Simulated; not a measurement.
# Ti3InC: a line through a two-coordinate scan

Aim: follow the energy of Ti₃InC (Pm-3m, No. 221; 5 atoms in the cell) along one coordinate, equal normal strain along x and y, with the other held at engineering shear strain xy = −22.0 %.

Method: DFT PBEsol, scalar-relativistic, plane waves, PAW.

2 further runs of the same task are left out: 2 set aside as unsound or not needed.

## Step 1: The system as given

Symmetry: Pm-3m, No. 221, cubic system. The conventional cell has a = 4.199 Å, b = 4.199 Å, c = 4.199 Å, α = 90.00°, β = 90.00°, γ = 90.00°. Ti (site symmetry 4/mmm) is surrounded by 2 C at 2.10 Å. Around In (site symmetry m-3m) lie 12 Ti at 2.97 Å. C (site symmetry m-3m) has 6 Ti at 2.10 Å as nearest neighbours.

Coordinates:

```
CELL_PARAMETERS angstrom
4.19892 0.00000 0.00000
0.00000 4.19892 0.00000
0.00000 0.00000 4.19892
ATOMIC_POSITIONS crystal
Ti 0.50000 0.50000 0.00000
Ti 0.50000 0.00000 0.50000
Ti 0.00000 0.50000 0.50000
In 0.00000 0.00000 0.00000
C 0.50000 0.50000 0.50000
```

It goes back to an entry of the Materials Project, which need not be the stable form.

This cell was relaxed beforehand with the same method: volume 14.81 Å³/atom, gap on the mesh none (metal).

## Step 2: What is varied

The energy is mapped over two homogeneous strains (x along [1 0 0], y along [0 1 0], z along [0 0 1] of the conventional cell).

- engineering shear strain xy: 7 values from −22.0 to 22.0 %
- equal normal strain along x and y: 7 values from −11.0 to 11.0 %

Nothing else is relaxed (symmetry fixes all fractional coordinates). Energies count from the relaxed crystal. Points are written as (first, second).

## Step 3: Grid point (−22.0 %, −11.0 %)

Input file input.yaml:

```yaml
crystal:
  lattice:
    - [3.7370366276, -0.4618809315, 0.0]
    - [-0.4618809315, 3.7370366276, 0.0]
    - [0.0, 0.0, 4.1989175591]
  atoms:
    - { symbol: Ti, position: [0.5, 0.5, 0.0] }
    - { symbol: Ti, position: [0.5, 0.0, 0.5] }
    - { symbol: Ti, position: [0.0, 0.5, 0.5] }
    - { symbol: In, position: [0.0, 0.0, 0.0] }
    - { symbol: C, position: [0.5, 0.5, 0.5] }
basis:
  ecutwfc: 520.0
kpoints:
  mp_grid: { grid: [10, 10, 10] }
hamiltonian:
  xc: pbesol
  pseudopotentials: { kind: paw }
scf:
  occupations: { method: gaussian, width: 0.15 }
output:
  forces: true
  stress: true
  eigenvalues: true
  write_density: true
  write_potential: true
  elf: true
  volumetric_format: npy
```

On the command line:

```bash
$ dft run input.yaml --threads 2 --pin off --max-ram 4096MiB --backend cpu --events-out ev --progress --plain --runs-dir out
```

Output (excerpt; [...] marks lines left out):

```text
Warning: RAYON_NUM_THREADS=2 ignored (pool sized by the plan → 2); use --threads N
[...]
Pseudopotentials: kind: paw
Pseudopotential: Ti, paw, valence charge 12, recommended cutoff 420 eV (normal), Ti.paw
Pseudopotential: In, paw, valence charge 13, recommended cutoff 420 eV (normal), In.paw
Pseudopotential: C, paw, valence charge 4, recommended cutoff 420 eV (normal), C.paw
Functional definition: PBEsol
[...]
Crystal: 5 atoms, lattice volume = 57.744 Å³
Basis set: ecut = 520 eV, 1525 PW (Γ), exchange–correlation on 60×60×64 points (8 copies of the dense FFT grid, shifted against one another)
Bands: 32, of which v1, the nominal top of the filled ones, is band 27 counted from 1 (26 counted from 0)
Symmetry: 8 space group operations
Space group: Cmmm (ITA 65), of the structure as read, at distance tolerance 3.9e-5 Å
k-points: 186 of 1000
[...]
SCF iter   1: F=—  HF=-13191.291518 eV  |F-HF|=—  |Δ(HF+E_count)|=         —  Δρ=1.49e-2  dr2=1.43e-1  ethr=1.77e-3  ⟨swp⟩=5.1  Hψ=22200  notcnv=0
[...]
SCF iter   7: F=-13191.250286 eV  HF=-13191.250286 eV  |F-HF|=4.49e-9  |Δ(HF+E_count)|=   6.45e-8  Δρ=3.54e-6  dr2=7.31e-9  ethr=1.89e-10  ⟨swp⟩=11.3  Hψ=38587  notcnv=0
[...]
SCF converged after 7 iterations
Free energy (F): -13191.250286 eV
[...]
E sigma→0 (E₀):  -13191.232311 eV
Entropy (-TS):   -0.035950 eV (-7.190 meV/atom)
Fermi energy:    18.615174 eV
[...]
--- Forces (eV/Å), atoms counted from 1 ---
  atom   1  Ti     0.00000000     0.00000000    -0.00000000
  atom   2  Ti     0.00000000     0.00000000    -0.00000000
  atom   3  Ti     0.00000000     0.00000000     0.00000000
  atom   4  In    -0.00000000     0.00000000     0.00000000
  atom   5  C      0.00000000     0.00000000    -0.00000000
[...]
--- Stress (GPa, compression-positive) ---
       98.566339      48.724973      -0.000000
       48.724973      98.566339       0.000000
       -0.000000       0.000000      30.207617
  P = ⅓ Tr σ = 75.7801 GPa (757.801 kbar)
--- Band table (eV; the first three rows and the last of 186) ---
[...]
```

Wall time 33 s (2 threads of Arm Neoverse N1, shared host); peak memory 0.6 GiB.

The maps below are laid out on this run's own conventional cell (a, b, c = 4.632, 5.938, 4.199 Å).

Density in a lattice plane of the grid's cell (edges 4.63 and 4.20 Å, at 0.000 of the third edge), which holds Ti and In and C.

Ten even steps from '0' (0.16 e/Å³) to '9' (12.94 e/Å³):
```
764200000246764200000246
432100000124442100000123
110000000001110000000001
000000000000000000000000
000000000000000000000000
000000000000000000000000
000000000000100000000000
000000000011111000000000
000000000011111000000000
000000000011111000000000
000000000000100000000000
000000000000000000000000
000000000000000000000000
000000000000000000000000
110000000001110000000001
432100000124442100000123
764200000246764200000246
985210001357775310001258
```
Columns run along the first of these edges and rows up along the second, over one cell in 24 and 18 even steps from the bottom left corner. Atoms in the plane (fractional): Ti at (0.50, 0.00), In at (0.00, 0.00), C at (0.50, 0.50).

ELF in the same plane.

Ten even steps from ' ' (0.00) to '@' (0.79):
```
      ..------::==##**--::--**##==::------..    
    ..::------::::++**********++::::------::..  
::::------====::..::--++++++--::..::====------::
--------==++++--::..............::--++++==------
----====++++++++++++++======++++++++++++++====--
++++========++**##%%%%%%%%%%%%%%##**++========++
++++==----==++##@@@@@@##**##@@@@@@##++==----==++
++++==--::--++%%@@@@##--::--##@@@@%%++--::--==++
++++--::::--++%%@@@@**..  ..**@@@@%%++--::::--++
++++==--::--++%%@@@@##--::--##@@@@%%++--::--==++
++++==----==++##@@@@@@##**##@@@@@@##++==----==++
++++========++**##%%%%%%%%%%%%%%##**++========++
----====++++++++++++++======++++++++++++++====--
--------==++++--::..............::--++++==------
::::------====::..::--++++++--::..::====------::
    ..::------::::++**********++::::------::..  
      ..------::==##**--::--**##==::------..    
      ..--------++%%**..  ..**%%++--------..    
```
Columns run along the first of these edges and rows up along the second, over one cell in 24 and 18 even steps from the bottom left corner. Atoms in the plane (fractional): Ti at (0.50, 0.00), In at (0.00, 0.00), C at (0.50, 0.50).

Both are smooth fields of the valence electrons: close to the nuclei they are not physical.

Outside the cores ELF peaks at 0.79 beside C, off the lines to its neighbours, 0.7 Å from C; 0.53 between the atoms, 1.8 Å from Ti.

That is 1140 meV/atom from the zero.

## Step 4: Changing settings: mp_grid.grid [7, 7, 7], ecutwfc left out

input.yaml, as its differences from that of step 3:

```diff
@@ -11,6 +11,4 @@
     - { symbol: C, position: [0.5, 0.5, 0.5] }
-basis:
-  ecutwfc: 520.0
 kpoints:
-  mp_grid: { grid: [10, 10, 10] }
+  mp_grid: { grid: [7, 7, 7] }
 hamiltonian:
@@ -22,7 +20,3 @@
   forces: true
+  eigenvalues: true
   stress: true
-  eigenvalues: true
-  write_density: true
-  write_potential: true
-  elf: true
-  volumetric_format: npy
```

On the command line:

```bash
$ dft run input.yaml --threads 2 --pin off --max-ram 4096MiB --backend cpu --events-out ev --progress --plain --runs-dir out
```

Output (excerpt; [...] marks lines left out):

```text
Warning: RAYON_NUM_THREADS=2 ignored (pool sized by the plan → 2); use --threads N
[...]
[... 5 set-up lines as earlier in the session ...]
[...]
Crystal: 5 atoms, lattice volume = 57.744 Å³
Basis set: ecut = 420 eV, 1149 PW (Γ), exchange–correlation on 54×54×60 points (8 copies of the dense FFT grid, shifted against one another)
Bands: 32, of which v1, the nominal top of the filled ones, is band 27 counted from 1 (26 counted from 0)
[... 2 set-up lines as earlier in the session ...]
k-points: 64 of 343
[...]
SCF iter   1: F=—  HF=-13191.283757 eV  |F-HF|=—  |Δ(HF+E_count)|=         —  Δρ=1.50e-2  dr2=1.46e-1  ethr=1.77e-3  ⟨swp⟩=5.0  Hψ=7531  notcnv=0
[...]
SCF iter   7: F=-13191.241912 eV  HF=-13191.241912 eV  |F-HF|=4.39e-9  |Δ(HF+E_count)|=   5.77e-8  Δρ=3.43e-6  dr2=7.04e-9  ethr=1.89e-10  ⟨swp⟩=7.1  Hψ=7708  notcnv=0
[...]
SCF converged after 7 iterations
Free energy (F): -13191.241912 eV
[...]
E sigma→0 (E₀):  -13191.223858 eV
Entropy (-TS):   -0.036109 eV (-7.222 meV/atom)
Fermi energy:    18.615749 eV
[...]
--- Forces (eV/Å), atoms counted from 1 ---
  atom   1  Ti    -0.00000000     0.00000000    -0.00000000
  atom   2  Ti     0.00000000     0.00000000    -0.00000000
  atom   3  Ti     0.00000000    -0.00000000     0.00000000
  atom   4  In    -0.00000000     0.00000000     0.00000000
  atom   5  C      0.00000000     0.00000000     0.00000000
[...]
--- Stress (GPa, compression-positive) ---
       98.557792      48.565479      -0.000000
       48.565479      98.557792       0.000000
       -0.000000       0.000000      30.205478
  P = ⅓ Tr σ = 75.7737 GPa (757.737 kbar)
--- Band table (eV; the first three rows and the last of 64) ---
[...]
```

Run time: 7 s. Hardware: 2 threads of Arm Neoverse N1, shared host; peak memory 0.4 GiB.

| run | ending | energy change | pressure (GPa) | gap (eV) | force (eV/Å) | cycles | time |
| --- | --- | --- | --- | --- | --- | --- | --- |
| step 3 | converged | 0 | 75.8 | 0.00 | 0.00 | 7 | 33 s |
| variant | converged | +1.7 meV/atom | 75.8 | 0.00 | 0.00 | 7 | 7 s |

Changing the k-point mesh and cutoff moves the energy by +1.7 meV/atom. More than one kind of setting changed, and this run alone doesn't tell their shares apart.

## Step 5: Point (−22.0 %, −7.3 %)

input.yaml, as its differences from that of step 3:

```diff
@@ -2,4 +2,4 @@
   lattice:
-    - [3.7370366276, -0.4618809315, 0.0]
-    - [-0.4618809315, 3.7370366276, 0.0]
+    - [3.891136902, -0.4618809315, 0.0]
+    - [-0.4618809315, 3.891136902, 0.0]
     - [0.0, 0.0, 4.1989175591]
@@ -24,5 +24 @@
   eigenvalues: true
-  write_density: true
-  write_potential: true
-  elf: true
-  volumetric_format: npy
```

On the command line:

```bash
$ dft run input.yaml --threads 2 --pin off --max-ram 4096MiB --backend cpu --events-out ev --progress --plain --runs-dir out
```

Output (excerpt; [...] marks lines left out):

```text
Warning: RAYON_NUM_THREADS=2 ignored (pool sized by the plan → 2); use --threads N
[...]
[... 5 set-up lines as earlier in the session ...]
[...]
Crystal: 5 atoms, lattice volume = 62.680 Å³
Basis set: ecut = 520 eV, 1701 PW (Γ), exchange–correlation on 60×60×64 points (8 copies of the dense FFT grid, shifted against one another)
Bands: 32, of which v1, the nominal top of the filled ones, is band 27 counted from 1 (26 counted from 0)
[... 1 set-up line as earlier in the session ...]
Space group: Cmmm (ITA 65), of the structure as read, at distance tolerance 4.0e-5 Å
k-points: 186 of 1000
[...]
SCF iter   1: F=—  HF=-13193.810068 eV  |F-HF|=—  |Δ(HF+E_count)|=         —  Δρ=1.22e-2  dr2=9.58e-2  ethr=1.77e-3  ⟨swp⟩=5.0  Hψ=22874  notcnv=0
[...]
SCF iter   7: F=-13193.781165 eV  HF=-13193.781165 eV  |F-HF|=7.28e-9  |Δ(HF+E_count)|=   2.84e-8  Δρ=4.04e-6  dr2=9.23e-9  ethr=1.89e-10  ⟨swp⟩=4.7  Hψ=20747  notcnv=0
[...]
SCF converged after 7 iterations
Free energy (F): -13193.781165 eV
[...]
E sigma→0 (E₀):  -13193.762597 eV
Entropy (-TS):   -0.037136 eV (-7.427 meV/atom)
Fermi energy:    17.047679 eV
[...]
--- Forces (eV/Å), atoms counted from 1 ---
  atom   1  Ti     0.00000000     0.00000000     0.00000000
  atom   2  Ti    -0.00000000    -0.00000000     0.00000000
  atom   3  Ti    -0.00000000     0.00000000     0.00000000
  atom   4  In     0.00000000     0.00000000    -0.00000000
  atom   5  C     -0.00000000     0.00000000     0.00000000
[...]
--- Stress (GPa, compression-positive) ---
       57.835589      37.188941      -0.000000
       37.188941      57.835589      -0.000000
       -0.000000      -0.000000      16.651883
  P = ⅓ Tr σ = 44.1077 GPa (441.077 kbar)
--- Band table (eV; the first three rows and the last of 186) ---
[...]
```

It took 27 s on 2 threads of Arm Neoverse N1, shared host; peak memory 0.63 GiB.

Energy on the map's scale: 634 meV/atom.

[end of part 1 of 2]
